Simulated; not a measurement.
# HgSbS: what a guessed cell relaxes into, part 2 of 3

The task: take a trial cell of HgSbS to zero force and stress.

DFT PBE, scalar-relativistic, plane waves, PAW. Earlier steps stand in the parts before.

## Step 3: A loose first relaxation

The input, input.yaml:

```yaml
crystal:
  lattice:
    - [3.71386562, 0.0, 0.0]
    - [0.0, 3.71386562, 0.0]
    - [0.0, 0.0, 5.2168653]
  atoms:
    - { symbol: Hg, position: [0.0, 0.0, 0.0] }
    - { symbol: Sb, position: [0.5, 0.5, 0.0] }
    - { symbol: S, position: [0.5, 0.5, 0.5] }
basis:
  ecutwfc: 420
kpoints:
  mp_grid: { grid: [6, 6, 4] }
hamiltonian:
  xc: pbe
scf:
  occupations: { method: gaussian, width: 0.1 }
  lower_state_search: "off"
output:
  forces: true
  stress: true
  eigenvalues: true
relax:
  adjacent_minimum: "off"
  f_tol: 0.04
  max_steps: 70
  cell: { stress_tol: 0.4 }
```

Run with:

```console
$ dft run input.yaml --threads 1 --pin off --max-ram 2560MiB --backend cpu --events-out ev --progress --plain --runs-dir out
```

The program printed:

```text
Warning: RAYON_NUM_THREADS=1 ignored (pool sized by the plan → 1); use --threads N
Engine: dft, aarch64-unknown-linux-gnu
Pseudopotentials: kind: paw
Pseudopotential: Hg, paw, valence charge 20, recommended cutoff 420 eV (normal), Hg.paw
Pseudopotential: Sb, paw, valence charge 15, recommended cutoff 420 eV (normal), Sb.paw
Pseudopotential: S, paw, valence charge 6, recommended cutoff 420 eV (normal), S.paw
Functional definition: PBE
  parameter kappa = 0.804
  parameter beta = 0.06672455060314922
  exchange = pbe_x(kappa = kappa, mu = beta*pi^2/3)
  correlation = pbe_c(beta = beta)
Crystal: 3 atoms, lattice volume = 71.955 Å³
Basis set: ecut = 420 eV, 1417 PW (Γ), exchange–correlation on 50×50×72 points (8 copies of the dense FFT grid, shifted against one another)
Bands: 25, of which v1, the nominal top of the filled ones, is band 21 counted from 1 (20 counted from 0)
Symmetry: 16 space group operations
Space group: P4/mmm (ITA 123), of the structure as read, at distance tolerance 4.2e-5 Å
k-points: 30 of 144
Non-local potential: Hg, projectors of the file, l = 0: 3, l = 1: 2, l = 2: 2, l = 3: 1
Non-local potential: Sb, projectors of the file, l = 0: 2, l = 1: 2, l = 2: 2, l = 3: 2
Non-local potential: S, projectors of the file, l = 0: 2, l = 1: 2, l = 2: 2
PAW form: soft (Blöchl's): semilocal exchange-correlation on the pseudo side does not see the compensation charge
PAW one-centre angular grid: Hg, 590 points (default); XC on 64 Gauss nodes
PAW one-centre angular grid: Sb, 590 points (default); XC on 64 Gauss nodes
PAW one-centre angular grid: S, 110 points (default); XC on 64 Gauss nodes
Initial density: superposition of atomic densities (neutral atoms: chi_scale 0, normalization atom), corrected by the library's trained network
Initial wavefunctions: pseudopotential atomic-orbital guess
Functional: x = pbe(κ = 0.804, μ = 0.2195149727645171), c = pbe(β = 0.06672455060314922)
SCF iter   1: F=—  HF=-21198.183655 eV  |F-HF|=—  |Δ(HF+E_count)|=         —  Δρ=2.20e-3  dr2=3.61e-3  ethr=1.77e-3  ⟨swp⟩=6.7  Hψ=3610  notcnv=0
preconditioner: auto → LDOS  [insulator: Δε(μ)=0.182 eV  Ē_g=10.606 eV  σ=0.100 eV  W_gap=0.80  n_scr=20 (ndim 8)  ℏωp=21.0 eV  f_vac=0.049  D(μ)=0.94/eV (n_scr^D=2)  ε∞_Penn≈4.9  β→1.0]
SCF iter   2: F=—  HF=-21198.183597 eV  |F-HF|=—  |Δ(HF+E_count)|=   5.78e-5  Δρ=1.09e-3  dr2=8.76e-4  ethr=8.81e-6  ⟨swp⟩=2.1  Hψ=1521  notcnv=0
SCF iter   3: F=—  HF=-21198.183348 eV  |F-HF|=—  |Δ(HF+E_count)|=   2.48e-4  Δρ=4.19e-4  dr2=1.05e-4  ethr=2.14e-6  ⟨swp⟩=2.0  Hψ=1310  notcnv=0
SCF iter   4: F=—  HF=-21198.183309 eV  |F-HF|=—  |Δ(HF+E_count)|=   3.89e-5  Δρ=4.41e-5  dr2=1.57e-6  ethr=2.55e-7  ⟨swp⟩=2.0  Hψ=1238  notcnv=0
SCF iter   5: F=—  HF=-21198.183297 eV  |F-HF|=—  |Δ(HF+E_count)|=   1.27e-5  Δρ=1.03e-5  dr2=5.03e-8  ethr=3.82e-9  ⟨swp⟩=2.3  Hψ=1197  notcnv=0
SCF iter   6: F=-21198.183297 eV  HF=-21198.183297 eV  |F-HF|=4.58e-9  |Δ(HF+E_count)|=   1.28e-8  Δρ=3.02e-6  dr2=5.94e-9  ethr=1.23e-10  ⟨swp⟩=4.7  Hψ=3222  notcnv=0
SCF 1 converged in 6 iterations: F = -21198.183297 eV  dr2 = 5.94e-9
relax step   1: F+E_penalty+E_count = -21198.18329679 eV  Δ(F+E_penalty+E_count) = +0.000e0 eV  max|allowed force component| = 1.462e-28 eV/Å  Δτ_max = 0.0000 Å  P = +16.128 GPa  Ω = 71.955 Å³  (6 SCF iters, dr2 threshold 1.00e-7 eV, accepted)
Crystal: 3 atoms, lattice volume = 78.577 Å³
Basis set: ecut = 420 eV, 1561 PW (Γ), exchange–correlation on 50×50×72 points (8 copies of the dense FFT grid, shifted against one another)
Initial density: handed on by an earlier stage of this run
Initial wavefunctions: those handed on with the density
iter 1 solved again at ethr=8.75e-5 eV; its pass at ethr=3.10e-3 eV (dr2=3.59e-2 eV) is discarded
SCF iter   1: F=—  HF=-21199.022037 eV  |F-HF|=—  |Δ(HF+E_count)|=         —  Δρ=5.39e-3  dr2=3.64e-2  ethr=8.75e-5  ⟨swp⟩=1.5  Hψ=4663  notcnv=0
preconditioner: auto → LDOS  [metal: Δε(μ)=0.050 eV  Ē_g=10.145 eV  σ=0.100 eV  W_gap=0.26  n_scr=20 (ndim 8)  ℏωp=20.1 eV  f_vac=0.055  D(μ)=1.30/eV (n_scr^D=6)  β→1.0]
SCF iter   2: F=—  HF=-21199.016657 eV  |F-HF|=—  |Δ(HF+E_count)|=   5.38e-3  Δρ=4.67e-3  dr2=1.52e-2  ethr=8.75e-5  ⟨swp⟩=2.1  Hψ=1469  notcnv=0
SCF iter   3: F=—  HF=-21199.012128 eV  |F-HF|=—  |Δ(HF+E_count)|=   4.53e-3  Δρ=1.02e-3  dr2=8.96e-4  ethr=3.70e-5  ⟨swp⟩=2.0  Hψ=1514  notcnv=0
SCF iter   4: F=—  HF=-21199.011889 eV  |F-HF|=—  |Δ(HF+E_count)|=   2.39e-4  Δρ=1.44e-4  dr2=2.47e-5  ethr=2.19e-6  ⟨swp⟩=2.1  Hψ=1055  notcnv=0
SCF iter   5: F=—  HF=-21199.011981 eV  |F-HF|=—  |Δ(HF+E_count)|=   9.23e-5  Δρ=3.19e-5  dr2=4.16e-7  ethr=6.02e-8  ⟨swp⟩=2.3  Hψ=1214  notcnv=0
SCF iter   6: F=-21199.011981 eV  HF=-21199.011981 eV  |F-HF|=3.50e-9  |Δ(HF+E_count)|=   1.30e-7  Δρ=5.04e-6  dr2=9.90e-9  ethr=7.32e-10  ⟨swp⟩=7.1  Hψ=3311  notcnv=0
SCF 2 converged in 6 iterations: F = -21199.011981 eV  dr2 = 9.90e-9
relax step   2: F+E_penalty+E_count = -21199.01198108 eV  Δ(F+E_penalty+E_count) = -8.287e-1 eV  max|allowed force component| = 7.494e-30 eV/Å  Δτ_max = 0.0000 Å  P = +6.758 GPa  Ω = 78.577 Å³  energy of the carried Pulay correction = -1.883e-3 eV  (6 SCF iters, dr2 threshold 3.00e-7 eV, accepted)
Crystal: 3 atoms, lattice volume = 82.336 Å³
Basis set: ecut = 420 eV, 1625 PW (Γ), exchange–correlation on 50×50×72 points (8 copies of the dense FFT grid, shifted against one another)
iter 1 solved again at ethr=7.22e-5 eV; its pass at ethr=3.10e-3 eV (dr2=2.96e-2 eV) is discarded
SCF iter   1: F=—  HF=-21199.374757 eV  |F-HF|=—  |Δ(HF+E_count)|=         —  Δρ=4.80e-3  dr2=3.00e-2  ethr=7.22e-5  ⟨swp⟩=1.4  Hψ=4790  notcnv=0
preconditioner: auto → LDOS  [metal: Δε(μ)=0.020 eV  Ē_g=9.913 eV  σ=0.100 eV  W_gap=0.11  n_scr=18 (ndim 8)  ℏωp=19.6 eV  f_vac=0.062  D(μ)=1.94/eV (n_scr^D=14)  β→1.0]
SCF iter   2: F=—  HF=-21199.369725 eV  |F-HF|=—  |Δ(HF+E_count)|=   5.03e-3  Δρ=3.86e-3  dr2=1.09e-2  ethr=7.22e-5  ⟨swp⟩=2.0  Hψ=1455  notcnv=0
SCF iter   3: F=—  HF=-21199.367097 eV  |F-HF|=—  |Δ(HF+E_count)|=   2.63e-3  Δρ=1.16e-3  dr2=1.26e-3  ethr=2.67e-5  ⟨swp⟩=2.0  Hψ=1507  notcnv=0
SCF iter   4: F=—  HF=-21199.366823 eV  |F-HF|=—  |Δ(HF+E_count)|=   2.74e-4  Δρ=2.48e-4  dr2=9.47e-5  ethr=3.08e-6  ⟨swp⟩=2.1  Hψ=1016  notcnv=0
SCF iter   5: F=—  HF=-21199.366798 eV  |F-HF|=—  |Δ(HF+E_count)|=   2.43e-5  Δρ=5.74e-5  dr2=5.29e-6  ethr=2.31e-7  ⟨swp⟩=2.1  Hψ=977  notcnv=0
SCF iter   6: F=-21199.366797 eV  HF=-21199.366798 eV  |F-HF|=2.19e-7  |Δ(HF+E_count)|=   9.15e-7  Δρ=1.12e-5  dr2=2.55e-7  ethr=7.32e-10  ⟨swp⟩=6.4  Hψ=3836  notcnv=0
SCF 3 converged in 6 iterations: F = -21199.366797 eV  dr2 = 2.55e-7
relax step   3: F+E_penalty+E_count = -21199.36679732 eV  Δ(F+E_penalty+E_count) = -3.548e-1 eV  max|allowed force component| = 8.480e-30 eV/Å  Δτ_max = 0.0000 Å  P = +4.196 GPa  Ω = 82.336 Å³  energy of the carried Pulay correction = -2.967e-3 eV  (6 SCF iters, dr2 threshold 3.00e-7 eV, accepted)
Crystal: 3 atoms, lattice volume = 87.723 Å³
Basis set: ecut = 420 eV, 1689 PW (Γ), exchange–correlation on 50×50×72 points (8 copies of the dense FFT grid, shifted against one another)
iter 1 solved again at ethr=2.05e-5 eV; its pass at ethr=3.10e-3 eV (dr2=8.39e-3 eV) is discarded
SCF iter   1: F=—  HF=-21199.453065 eV  |F-HF|=—  |Δ(HF+E_count)|=         —  Δρ=2.37e-3  dr2=8.59e-3  ethr=2.05e-5  ⟨swp⟩=2.0  Hψ=4429  notcnv=0
preconditioner: auto → LDOS  [metal: Δε(μ)=0.084 eV  Ē_g=9.568 eV  σ=0.100 eV  W_gap=0.43  n_scr=18 (ndim 8)  ℏωp=19.0 eV  f_vac=0.099  D(μ)=2.09/eV (n_scr^D=14)  β→1.0]
SCF iter   2: F=—  HF=-21199.451986 eV  |F-HF|=—  |Δ(HF+E_count)|=   1.08e-3  Δρ=1.92e-3  dr2=2.89e-3  ethr=2.05e-5  ⟨swp⟩=2.0  Hψ=1334  notcnv=0
SCF iter   3: F=—  HF=-21199.451222 eV  |F-HF|=—  |Δ(HF+E_count)|=   7.64e-4  Δρ=5.17e-4  dr2=2.62e-4  ethr=7.04e-6  ⟨swp⟩=2.0  Hψ=1283  notcnv=0
SCF iter   4: F=—  HF=-21199.450937 eV  |F-HF|=—  |Δ(HF+E_count)|=   2.85e-4  Δρ=9.27e-5  dr2=1.26e-5  ethr=6.39e-7  ⟨swp⟩=2.1  Hψ=1066  notcnv=0
SCF iter   5: F=—  HF=-21199.450935 eV  |F-HF|=—  |Δ(HF+E_count)|=   1.80e-6  Δρ=2.36e-5  dr2=3.57e-7  ethr=3.07e-8  ⟨swp⟩=2.3  Hψ=1144  notcnv=0
SCF iter   6: F=-21199.450935 eV  HF=-21199.450935 eV  |F-HF|=1.50e-8  |Δ(HF+E_count)|=   7.85e-8  Δρ=5.65e-6  dr2=3.45e-8  ethr=7.32e-10  ⟨swp⟩=6.5  Hψ=3201  notcnv=0
SCF 4 converged in 6 iterations: F = -21199.450935 eV  dr2 = 3.45e-8
relax step   4: F+E_penalty+E_count = -21199.45093530 eV  Δ(F+E_penalty+E_count) = -8.414e-2 eV  max|allowed force component| = 2.064e-29 eV/Å  Δτ_max = 0.0000 Å  P = +0.745 GPa  Ω = 87.723 Å³  energy of the carried Pulay correction = -4.278e-3 eV  (6 SCF iters, dr2 threshold 3.00e-7 eV, accepted)
Crystal: 3 atoms, lattice volume = 89.257 Å³
Basis set: ecut = 420 eV, 1701 PW (Γ), exchange–correlation on 50×50×72 points (8 copies of the dense FFT grid, shifted against one another)
iter 1 solved again at ethr=2.73e-6 eV; its pass at ethr=3.10e-3 eV (dr2=1.12e-3 eV) is discarded
SCF iter   1: F=—  HF=-21199.459065 eV  |F-HF|=—  |Δ(HF+E_count)|=         —  Δρ=8.50e-4  dr2=1.13e-3  ethr=2.73e-6  ⟨swp⟩=1.9  Hψ=4456  notcnv=0
preconditioner: auto → LDOS  [insulator: Δε(μ)=0.116 eV  Ē_g=9.471 eV  σ=0.100 eV  W_gap=0.55  n_scr=18 (ndim 8)  ℏωp=18.8 eV  f_vac=0.100  D(μ)=2.15/eV (n_scr^D=14)  ε∞_Penn≈5.0  β→1.0]
SCF iter   2: F=—  HF=-21199.458917 eV  |F-HF|=—  |Δ(HF+E_count)|=   1.47e-4  Δρ=7.37e-4  dr2=4.38e-4  ethr=2.73e-6  ⟨swp⟩=2.0  Hψ=1329  notcnv=0
SCF iter   3: F=—  HF=-21199.458796 eV  |F-HF|=—  |Δ(HF+E_count)|=   1.21e-4  Δρ=1.90e-4  dr2=3.77e-5  ethr=1.07e-6  ⟨swp⟩=2.0  Hψ=1275  notcnv=0
SCF iter   4: F=—  HF=-21199.458439 eV  |F-HF|=—  |Δ(HF+E_count)|=   3.57e-4  Δρ=3.63e-5  dr2=1.74e-6  ethr=9.19e-8  ⟨swp⟩=2.0  Hψ=979  notcnv=0
SCF iter   5: F=-21199.458439 eV  HF=-21199.458439 eV  |F-HF|=2.56e-8  |Δ(HF+E_count)|=   9.53e-9  Δρ=9.64e-6  dr2=6.11e-8  ethr=7.32e-10  ⟨swp⟩=7.0  Hψ=3595  notcnv=0
SCF 5 converged in 5 iterations: F = -21199.458439 eV  dr2 = 6.11e-8
relax step   5: F+E_penalty+E_count = -21199.45843911 eV  Δ(F+E_penalty+E_count) = -7.504e-3 eV  max|allowed force component| = 1.735e-29 eV/Å  Δτ_max = 0.0000 Å  P = +0.111 GPa  Ω = 89.257 Å³  energy of the carried Pulay correction = -4.651e-3 eV  (5 SCF iters, dr2 threshold 3.00e-7 eV, accepted)
Basis set: ecut = 420 eV, 1701 PW (Γ), exchange–correlation on 60×60×72 points (8 copies of the dense FFT grid, shifted against one another)
Initial wavefunctions: pseudopotential atomic-orbital guess (no wavefunctions were taken with the density)
iter 1 solved again at ethr=2.89e-7 eV; its pass at ethr=3.10e-3 eV (dr2=1.18e-4 eV) is discarded
SCF iter   1: F=—  HF=-21199.467465 eV  |F-HF|=—  |Δ(HF+E_count)|=         —  Δρ=9.32e-4  dr2=5.74e-5  ethr=2.89e-7  ⟨swp⟩=3.1  Hψ=5399  notcnv=0
preconditioner: auto → LDOS  [insulator: Δε(μ)=0.115 eV  Ē_g=9.456 eV  σ=0.100 eV  W_gap=0.55  n_scr=18 (ndim 8)  ℏωp=18.8 eV  f_vac=0.102  D(μ)=2.15/eV (n_scr^D=14)  ε∞_Penn≈5.0  β→1.0]
SCF iter   2: F=—  HF=-21199.474244 eV  |F-HF|=—  |Δ(HF+E_count)|=   6.78e-3  Δρ=2.19e-4  dr2=3.65e-5  ethr=1.40e-7  ⟨swp⟩=2.0  Hψ=1368  notcnv=0
SCF iter   3: F=—  HF=-21199.474214 eV  |F-HF|=—  |Δ(HF+E_count)|=   3.00e-5  Δρ=7.22e-5  dr2=2.55e-6  ethr=8.90e-8  ⟨swp⟩=2.1  Hψ=1278  notcnv=0
SCF iter   4: F=—  HF=-21199.474234 eV  |F-HF|=—  |Δ(HF+E_count)|=   2.02e-5  Δρ=1.29e-5  dr2=1.17e-7  ethr=6.23e-9  ⟨swp⟩=2.0  Hψ=1266  notcnv=0
SCF iter   5: F=—  HF=-21199.474235 eV  |F-HF|=—  |Δ(HF+E_count)|=   5.23e-7  Δρ=3.41e-6  dr2=1.80e-8  ethr=2.85e-10  ⟨swp⟩=2.0  Hψ=1239  notcnv=0
SCF iter   6: F=-21199.474235 eV  HF=-21199.474235 eV  |F-HF|=1.00e-9  |Δ(HF+E_count)|=   1.61e-9  Δρ=7.03e-7  dr2=1.36e-9  ethr=4.68e-12  ⟨swp⟩=4.3  Hψ=3424  notcnv=0
SCF 6 converged in 6 iterations: F = -21199.474235 eV  dr2 = 1.36e-9
relax step   6: F+E_penalty+E_count = -21199.47423473 eV  Δ(F+E_penalty+E_count) = -1.580e-2 eV  max|allowed force component| = 1.841e-29 eV/Å  Δτ_max = 0.0000 Å  P = +0.476 GPa  Ω = 89.257 Å³  stress off target by 7.31e-1 GPa  SCF on the basis re-selected at this cell (its energy is not comparable with the rows above)  (6 SCF iters)
basis re-selected at this cell: Δ(F+E_penalty+E_count) = -1.580e-2 eV, ΔP = +0.365 GPa vs the last step (what re-selecting the basis moved, of the pressure what is left beyond the Pulay correction that the steps carried, after the strain that the cell walked since its last selection, with what the two solves' SCF thresholds leave and, on support functions, any second-order correction that the steps lacked; it is no measure of the basis error at this ecutwfc). The dense FFT grid was sized anew with the basis: this SCF ran on 30×30×36 points, the steps before it on 25×25×36, so part of this shift can come from that change (see relax.cell in the input reference). This SCF's stress stands 7.31e-1 GPa from its target on what of the cell is left free (relax.cell.stress_tol is 4.00e-1 GPa) and its largest allowed force component is 1.84e-29 eV/Å (relax.f_tol is 4.00e-2 eV/Å): not within both, so this SCF does not close the relaxation
Crystal: 3 atoms, lattice volume = 90.425 Å³
Basis set: ecut = 420 eV, 1721 PW (Γ), exchange–correlation on 60×60×72 points (8 copies of the dense FFT grid, shifted against one another)
iter 1 solved again at ethr=1.63e-6 eV; its pass at ethr=3.10e-3 eV (dr2=6.67e-4 eV) is discarded
SCF iter   1: F=—  HF=-21199.477576 eV  |F-HF|=—  |Δ(HF+E_count)|=         —  Δρ=6.08e-4  dr2=5.89e-4  ethr=1.63e-6  ⟨swp⟩=2.5  Hψ=4535  notcnv=0
preconditioner: auto → LDOS  [insulator: Δε(μ)=0.132 eV  Ē_g=9.408 eV  σ=0.100 eV  W_gap=0.60  n_scr=18 (ndim 8)  ℏωp=18.7 eV  f_vac=0.107  D(μ)=2.13/eV (n_scr^D=14)  ε∞_Penn≈5.0  β→1.0]
SCF iter   2: F=—  HF=-21199.477515 eV  |F-HF|=—  |Δ(HF+E_count)|=   6.17e-5  Δρ=5.57e-4  dr2=2.52e-4  ethr=1.44e-6  ⟨swp⟩=2.0  Hψ=1329  notcnv=0
SCF iter   3: F=—  HF=-21199.477567 eV  |F-HF|=—  |Δ(HF+E_count)|=   5.28e-5  Δρ=1.27e-4  dr2=1.75e-5  ethr=6.14e-7  ⟨swp⟩=2.0  Hψ=1275  notcnv=0
SCF iter   4: F=—  HF=-21199.477564 eV  |F-HF|=—  |Δ(HF+E_count)|=   3.64e-6  Δρ=2.16e-5  dr2=6.23e-7  ethr=4.27e-8  ⟨swp⟩=2.0  Hψ=1026  notcnv=0
SCF iter   5: F=-21199.477564 eV  HF=-21199.477564 eV  |F-HF|=1.16e-9  |Δ(HF+E_count)|=   3.27e-8  Δρ=5.27e-6  dr2=1.81e-8  ethr=7.32e-10  ⟨swp⟩=6.6  Hψ=3260  notcnv=0
SCF 7 converged in 5 iterations: F = -21199.477564 eV  dr2 = 1.81e-8
relax step   7: F+E_penalty+E_count = -21199.47756388 eV  Δ(F+E_penalty+E_count) = -3.329e-3 eV  max|allowed force component| = 1.683e-29 eV/Å  Δτ_max = 0.0000 Å  P = +0.124 GPa  Ω = 90.425 Å³  energy of the carried Pulay correction = -2.080e-4 eV  (5 SCF iters, dr2 threshold 3.00e-7 eV, accepted)
iter 1 solved again at ethr=1.33e-7 eV; its pass at ethr=3.10e-3 eV (dr2=5.46e-5 eV) is discarded
SCF iter   1: F=—  HF=-21199.477173 eV  |F-HF|=—  |Δ(HF+E_count)|=         —  Δρ=1.11e-4  dr2=3.17e-7  ethr=1.33e-7  ⟨swp⟩=3.4  Hψ=5435  notcnv=0
preconditioner: auto → LDOS  [insulator: Δε(μ)=0.130 eV  Ē_g=9.398 eV  σ=0.100 eV  W_gap=0.59  n_scr=18 (ndim 8)  ℏωp=18.7 eV  f_vac=0.107  D(μ)=2.14/eV (n_scr^D=14)  ε∞_Penn≈5.0  β→1.0]
SCF iter   2: F=—  HF=-21199.477763 eV  |F-HF|=—  |Δ(HF+E_count)|=   5.90e-4  Δρ=5.04e-6  dr2=3.52e-8  ethr=7.74e-10  ⟨swp⟩=2.5  Hψ=1367  notcnv=0
SCF iter   3: F=—  HF=-21199.477763 eV  |F-HF|=—  |Δ(HF+E_count)|=   6.43e-9  Δρ=2.83e-6  dr2=6.60e-9  ethr=8.58e-11  ⟨swp⟩=2.1  Hψ=1336  notcnv=0
SCF iter   4: F=-21199.477763 eV  HF=-21199.477763 eV  |F-HF|=9.31e-10  |Δ(HF+E_count)|=   8.25e-9  Δρ=1.28e-6  dr2=1.50e-9  ethr=4.68e-12  ⟨swp⟩=7.2  Hψ=3249  notcnv=0
SCF 8 converged in 4 iterations: F = -21199.477763 eV  dr2 = 1.50e-9
relax step   8: F+E_penalty+E_count = -21199.47776321 eV  Δ(F+E_penalty+E_count) = -1.993e-4 eV  max|allowed force component| = 1.683e-29 eV/Å  Δτ_max = 0.0000 Å  P = +0.121 GPa  Ω = 90.425 Å³  stress off target by 1.77e-1 GPa  SCF on the basis re-selected at this cell (its energy is not comparable with the rows above)  (4 SCF iters)
basis re-selected at this cell: Δ(F+E_penalty+E_count) = -1.993e-4 eV, ΔP = -0.003 GPa vs the last step (what re-selecting the basis moved, of the pressure what is left beyond the Pulay correction that the steps carried, after the strain that the cell walked since its last selection, with what the two solves' SCF thresholds leave and, on support functions, any second-order correction that the steps lacked; it is no measure of the basis error at this ecutwfc). This SCF's stress stands 1.77e-1 GPa from its target on what of the cell is left free (relax.cell.stress_tol is 4.00e-1 GPa) and its largest allowed force component is 1.68e-29 eV/Å (relax.f_tol is 4.00e-2 eV/Å): within both
SCF converged after 4 iterations
Free energy (F): -21199.477763 eV
Harris-Foulkes:  -21199.477763 eV  (|F-HF|=9.31e-10)
Internal energy: -21199.467084 eV  (E = F + TS)
E sigma→0 (E₀):  -21199.472424 eV
Entropy (-TS):   -0.010679 eV (-3.560 meV/atom)
Fermi energy:    7.291569 eV
--- Per-component energies (eV) ---
  E_band       = -737.308383
  E_kinetic    = 915.834900
  E_local      = -5673.482527  (includes V_loc(G=0)·N_el)
  E_nonlocal   = 463.153827
  E_hartree    = 2471.845586
  E_xc         = -454.818357
  E_vxc        = -444.279994  (∫ρ·V_xc dr)
  E_paw        = -15120.572005  (= ΣΔE_a)
  E_vpaw       = -942.225009  (= ΣTr[D̂ρ^β])
  E_aug_tail   = 0.000920  (compensation charges beyond the density's cutoff)
  E_ewald      = -3801.429428
  E_smearing   = -0.010679  (= −TS)
  E_closure    = 0.000000  (closes the sum)
  Σ components = -21199.477763   (vs F -21199.477763, Δ=0.00e0)
--- Forces (eV/Å), atoms counted from 1 ---
  atom   1  Hg     0.00000000     0.00000000     0.00000000
  atom   2  Sb     0.00000000     0.00000000     0.00000000
  atom   3  S      0.00000000     0.00000000     0.00000000
  max |Σ_I F_I| component: 2.52e-29 eV/Å
--- Stress (GPa, compression-positive) ---
        0.176615       0.000000      -0.000000
        0.000000       0.176615      -0.000000
       -0.000000      -0.000000       0.009447
  P = ⅓ Tr σ = 0.1209 GPa (1.209 kbar)
--- Band table (eV; the first three rows and the last of 30) ---
  k-point 0: bands = ["-107.4725", "-55.9461", "-55.9461", "-55.8431", "-22.2092", "-22.1555", "-22.1555", "-22.1372", "-22.1333", "-5.7892", "-1.4373", "0.3962", "0.4664", "0.7899", "0.7899", "1.1873", "1.7199", "4.9704", "4.9704", "5.8643", "8.2634", "8.2634", "11.4298", "12.5933", "14.2485"]
  k-point 1: bands = ["-107.4725", "-55.9461", "-55.9461", "-55.8432", "-22.2074", "-22.1557", "-22.1557", "-22.1372", "-22.1333", "-5.5105", "-2.5919", "0.3979", "0.4669", "0.7805", "0.7805", "0.9552", "3.5729", "5.3139", "5.3139", "6.2933", "7.5418", "7.5418", "10.0319", "12.8755", "13.0026"]
  k-point 2: bands = ["-107.4725", "-55.9461", "-55.9461", "-55.8432", "-22.2056", "-22.1558", "-22.1558", "-22.1372", "-22.1333", "-5.0306", "-3.6350", "0.3996", "0.4675", "0.7712", "0.7712", "0.9405", "4.9518", "6.1904", "6.1904", "6.3520", "6.3520", "7.9673", "8.3931", "10.4778", "13.5032"]
  k-point 29: bands = ["-107.4725", "-55.9463", "-55.9463", "-55.8431", "-22.2028", "-22.1568", "-22.1568", "-22.1397", "-22.1254", "-4.8348", "-2.9414", "0.6746", "0.6746", "0.7574", "0.8095", "1.2842", "4.1469", "4.1469", "4.3645", "5.4078", "5.4078", "7.7230", "9.1700", "10.2590", "16.3052"]
--- Relaxed structure (6 steps of the walk, 6 accepted, 2 SCFs on fresh bases) ---
  F+E_penalty+E_count = -21199.47776321 eV   max|allowed force component| = 1.683e-29 eV/Å   (the final SCF, on the basis selected at the relaxed cell)
  cell:  # Å, volume = 90.4253 Å³
    - [4.237214318721574, 4.851360246282374e-33, -6.961654320358834e-33]
    - [4.1634908344583426e-33, 4.237214318721573, 7.093653309435319e-34]
    - [-8.812791435911942e-33, 9.964451487133582e-34, 5.0365005951905495]
  atoms:
    - { symbol: Hg, position: [-2.510776710382927e-34, -9.51490653129748e-34, -1.414685507061616e-34] }
    - { symbol: Sb, position: [0.5, 0.5000000000000001, 1.3310445698449248e-34] }
    - { symbol: S, position: [0.5, 0.5000000000000001, 0.5] }
```

It took 23 s on 1 thread of Arm Neoverse V2, shared host; peak memory 0.39 GiB.

Step by step:

| step | energy from step 1 (eV/cell) | largest force component (eV/Å) | pressure (GPa) | volume (Å³) |
| --- | --- | --- | --- | --- |
| 1 | 0.0000 | 0.0000 | 16.13 | 71.96 |
| 2 | -0.8287 | 0.0000 | 6.76 | 78.58 |
| 3 | -1.1835 | 0.0000 | 4.20 | 82.34 |
| 4 | -1.2676 | 0.0000 | 0.75 | 87.72 |
| 5 | -1.2751 | 0.0000 | 0.11 | 89.26 |
| 6 | -1.2909 | 0.0000 | 0.48 | 89.26 |
| 7 | -1.2943 | 0.0000 | 0.12 | 90.43 |
| 8 | -1.2945 | 0.0000 | 0.12 | 90.43 |

Step 1 is the start. Steps 6, 8 each repeat the geometry before them on a plane-wave basis chosen anew, so the energy can jump there without any move.

|  | before | after | change |
| --- | --- | --- | --- |
| a (Å) | 3.714 | 4.237 | +14.1 % |
| b (Å) | 3.714 | 4.237 | +14.1 % |
| c (Å) | 5.217 | 5.037 | -3.5 % |
| volume (Å³/atom) | 23.99 | 30.14 | +25.7 % |
| shortest distance (Å) | 2.608 | 2.518 | -3.5 % |
| space group (0.01 Å) | P4/mmm | P4/mmm | same |

Forces and stress were held to the start's 16 operations: a distortion of lower symmetry was not tested.

(Continued in part 3 of 3.)
